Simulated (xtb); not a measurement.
**HNO3 (nitric acid): GFN2-xTB**

What is the electronic atomisation energy of HNO3 (nitric acid) at GFN2-xTB? 

The calculation is run with xtb 6.7.1.

8 further runs of the same task are left out: 8 set aside as unsound or not needed.

**Measured values to compare with.**

Active Thermochemical Tables quotes, for the gas at 298.15 K: atomisation enthalpy 1572.28 kJ/mol.

The runs below are set against these values where they give the same quantity.

### Step 1. The molecule

HNO3: 5 atoms, total charge 0, spin state singlet. As SMILES, `O=[N+]([O-])O`. The shape is that of a PBE0-D4/def2-TZVP optimisation. This is one conformer, not always the lowest.

Bond lengths: O1–N2 1.186 Å, N2–O3 1.201 Å, N2–O4 1.385 Å, O4–H5 0.970 Å. Angles: O1–N2–O3 130.2°, O1–N2–O4 114.2°, O3–N2–O4 115.7°, N2–O4–H5 103.1°.

### Step 2. Energy and forces at GFN2-xTB

File start.xyz:

```xyz
5

O      1.31787    -0.31580     0.74650
N      0.25309    -0.27973     0.22619
O     -0.59644    -1.12396     0.14145
O     -0.04408     0.93295    -0.37396
H     -0.93044     0.78654    -0.74017
```

Started as:

```sh
xtb start.xyz --gfn 2 --grad -c 0 -u 0 | tee xtb.out
```

What it wrote:

```text
* xtb version 6.7.1
[...]
          :  # basis functions                  17          :
[...]
          :  # electrons                        24          :
[...]
          :  Hamiltonian                  GFN2-xTB          :
[...]
          :  net charge                          0          :
          :  unpaired electrons                  0          :
[...]
   *** convergence criteria satisfied after 10 iterations ***
[...]
         ::                     SUMMARY                     ::
         :::::::::::::::::::::::::::::::::::::::::::::::::::::
         :: total energy             -15.502680048549 Eh    ::
         :: gradient norm              0.036033201865 Eh/a0 ::
         :: HOMO-LUMO gap              4.661885376800 eV    ::
         ::.................................................::
         :: SCC energy               -15.563507123293 Eh    ::
         :: -> isotropic ES            0.061158262181 Eh    ::
         :: -> anisotropic ES          0.020702054411 Eh    ::
         :: -> anisotropic XC         -0.008318868088 Eh    ::
         :: -> dispersion             -0.001546717605 Eh    ::
         :: repulsion energy           0.060827074745 Eh    ::
         :: add. restraining           0.000000000000 Eh    ::
         :: total charge               0.000000000000 e     ::
         :::::::::::::::::::::::::::::::::::::::::::::::::::::
[...]
        12        2.0000           -0.4998339             -13.6012 (HOMO)
        13                         -0.3285128              -8.9393 (LUMO)
[...]
     #   Z          covCN         q      C6AA      α(0)
     1   8 O        0.925    -0.327    20.240     6.033
     2   7 N        2.761     0.726    11.744     5.090
     3   8 O        0.925    -0.383    21.315     6.191
     4   8 O        1.721    -0.371    20.283     6.081
     5   1 H        0.804     0.356     0.575     1.191
[...]
molecular dipole:
                 x           y           z       tot (Debye)
 q only:       -0.629       0.499      -0.488
   full:       -0.819       0.504      -0.580       2.855
molecular quadrupole (traceless):
[...]
          | TOTAL ENERGY              -15.502680048549 Eh   |
          | GRADIENT NORM               0.036033201865 Eh/α |
          | HOMO-LUMO GAP               4.661885376800 eV   |
           -------------------------------------------------
[...]
```

Standard error:

```text
normal termination of xtb
```

Wall time 0.069 s (1 thread of AMD EPYC 7R43 (Zen 3), shared host).

### Step 3. The H atom: a single-point energy at GFN2-xTB

File struc.xyz:

```xyz
1

H      0.00000     0.00000     0.00000
```

Started as:

```sh
xtb struc.xyz --gfn2 --scc --json -u 1 | tee run.log
```

What it wrote:

```text
* xtb version 6.7.1
[...]
          :  # basis functions                   1          :
[...]
          :  # electrons                         1          :
[...]
          :  Hamiltonian                  GFN2-xTB          :
[...]
          :  net charge                          0          :
          :  unpaired electrons                  1          :
[...]
   *** convergence criteria satisfied after 3 iterations ***
[...]
         ::                     SUMMARY                     ::
         :::::::::::::::::::::::::::::::::::::::::::::::::::::
         :: total energy              -0.393482763936 Eh    ::
         :: gradient norm              0.000000000000 Eh/a0 ::
         :: HOMO-LUMO gap              0.000000000000 eV    ::
         ::.................................................::
         :: SCC energy                -0.393482763936 Eh    ::
         :: -> isotropic ES            0.000000000000 Eh    ::
         :: -> anisotropic ES          0.000000000000 Eh    ::
         :: -> anisotropic XC          0.000000000000 Eh    ::
         :: -> dispersion              0.000000000000 Eh    ::
         :: repulsion energy           0.000000000000 Eh    ::
         :: add. restraining           0.000000000000 Eh    ::
         :: total charge               0.000000000000 e     ::
         :::::::::::::::::::::::::::::::::::::::::::::::::::::
[...]
         1        1.0000           -0.3934828             -10.7072 (HOMO)
      -------------------------------------------------------------
[...]
     #   Z          covCN         q      C6AA      α(0)
     1   1 H        0.000     0.000     7.620     5.048
 Mol. C6AA /au·bohr⁶  :          7.620475
 Mol. C8AA /au·bohr⁸  :         92.118965
 Mol. α(0) /au        :          5.047619
[...]
molecular dipole:
                 x           y           z       tot (Debye)
 q only:        0.000       0.000       0.000
   full:        0.000       0.000       0.000       0.000
molecular quadrupole (traceless):
[...]
          | TOTAL ENERGY               -0.393482763936 Eh   |
          | GRADIENT NORM               0.000000000000 Eh/α |
          | HOMO-LUMO GAP              10.707211000000 eV   |
           -------------------------------------------------
[...]
```

Standard error:

```text
normal termination of xtb
```

It took 0.048 s on 1 thread of AMD EPYC 7R43 (Zen 3), shared host.

### Step 4. The N atom: the energy at GFN2-xTB

File in.coord:

```
$coord angs
     0.0000000     0.0000000     0.0000000  N
$end
```

Started as:

```sh
xtb in.coord -u 3 --scc --json --gfn 2 > out.txt 2> xtb.err
```

What it wrote:

```text
* xtb version 6.7.1
[...]
          :  # basis functions                   4          :
[...]
          :  # electrons                         5          :
[...]
          :  Hamiltonian                  GFN2-xTB          :
[...]
          :  net charge                          0          :
          :  unpaired electrons                  3          :
[...]
   *** convergence criteria satisfied after 42 iterations ***
[...]
         ::                     SUMMARY                     ::
         :::::::::::::::::::::::::::::::::::::::::::::::::::::
         :: total energy              -2.605824161279 Eh    ::
         :: gradient norm              0.000000000000 Eh/a0 ::
         :: HOMO-LUMO gap              0.000000000000 eV    ::
         ::.................................................::
         :: SCC energy                -2.605824161279 Eh    ::
         :: -> isotropic ES            0.001332875000 Eh    ::
         :: -> anisotropic ES          0.000000000000 Eh    ::
         :: -> anisotropic XC          0.000000000000 Eh    ::
         :: -> dispersion              0.000000000000 Eh    ::
         :: repulsion energy           0.000000000000 Eh    ::
         :: add. restraining           0.000000000000 Eh    ::
         :: total charge               0.000000000000 e     ::
         :::::::::::::::::::::::::::::::::::::::::::::::::::::
[...]
         4        1.0000           -0.4656897             -12.6721 (HOMO)
      -------------------------------------------------------------
[...]
     #   Z          covCN         q      C6AA      α(0)
     1   7 N        0.000     0.000    25.360     7.537
 Mol. C6AA /au·bohr⁶  :         25.359930
 Mol. C8AA /au·bohr⁸  :        559.460439
 Mol. α(0) /au        :          7.536598
[...]
molecular dipole:
                 x           y           z       tot (Debye)
 q only:        0.000       0.000       0.000
   full:        0.000       0.000       0.000       0.000
molecular quadrupole (traceless):
[...]
          | TOTAL ENERGY               -2.605824161279 Eh   |
          | GRADIENT NORM               0.000000000000 Eh/α |
          | HOMO-LUMO GAP     ************************ eV   |
           -------------------------------------------------
[...]
```

Standard error:

```text
normal termination of xtb
```

Run time: 0.048 s. Hardware: 1 thread of AMD EPYC 7R43 (Zen 3), shared host.

### Step 5. The O atom: a single-point energy at GFN2-xTB

File in.coord:

```
$coord angs
     0.0000000     0.0000000     0.0000000  O
$end
```

Run the same way, it converges to -3.76761 Eh (log not shown).

### Step 6. Results

At GFN2-xTB:

| quantity | value |
| --- | --- |
| molecule: total energy | -15.50268 Eh |
| molecule: dipole moment | 2.85 D |
| molecule: HOMO energy | -13.60 eV |
| molecule: LUMO energy | -8.94 eV |
| molecule: HOMO–LUMO gap | 4.66 eV |
| molecule: dispersion energy | -4.06 kJ/mol |
| molecule: largest force on an atom | 1.094 eV/Å |
| molecule: mean polarisability (D4 model) | 24.6 bohr³ |
| H atom: total energy | -0.39348 Eh |
| H atom: dipole moment | 0.00 D |
| H atom: HOMO energy (partly filled) | -10.71 eV |
| H atom: mean polarisability (D4 model) | 5.0 bohr³ |
| N atom: total energy | -2.60582 Eh |
| N atom: dipole moment | 0.00 D |
| N atom: HOMO energy (partly filled) | -12.67 eV |
| N atom: mean polarisability (D4 model) | 7.5 bohr³ |
| O atom: total energy | -3.76761 Eh |
| O atom: dipole moment | 0.00 D |
| O atom: HOMO energy (partly filled) | -15.50 eV |
| O atom: mean polarisability (D4 model) | 5.2 bohr³ |
| electronic atomisation energy | 32.669 eV |

**Reading.** The method runs without spin polarisation, so open shells lack the exchange term that lowers high spin: such energies come out too high. The largest force (molecule) is 1.09 eV/Å: the shape isn't a stationary point for this species at this level. Taking the molecule apart into free atoms costs 32.67 eV (3152 kJ/mol), before zero-point energy and without spin-orbit coupling. With the thermal term of GFN1-xTB and the atoms' spin-orbit lowering this is an atomisation enthalpy of 3101 kJ/mol at 298 K; the measured one is 1572 kJ/mol (Active Thermochemical Tables), an error of +1529 kJ/mol. Tight-binding and semi-empirical models aren't fitted to free atoms, so this value can be far from the true one. Mulliken charges (molecule) run from -0.38 on O3 to +0.73 on N2.
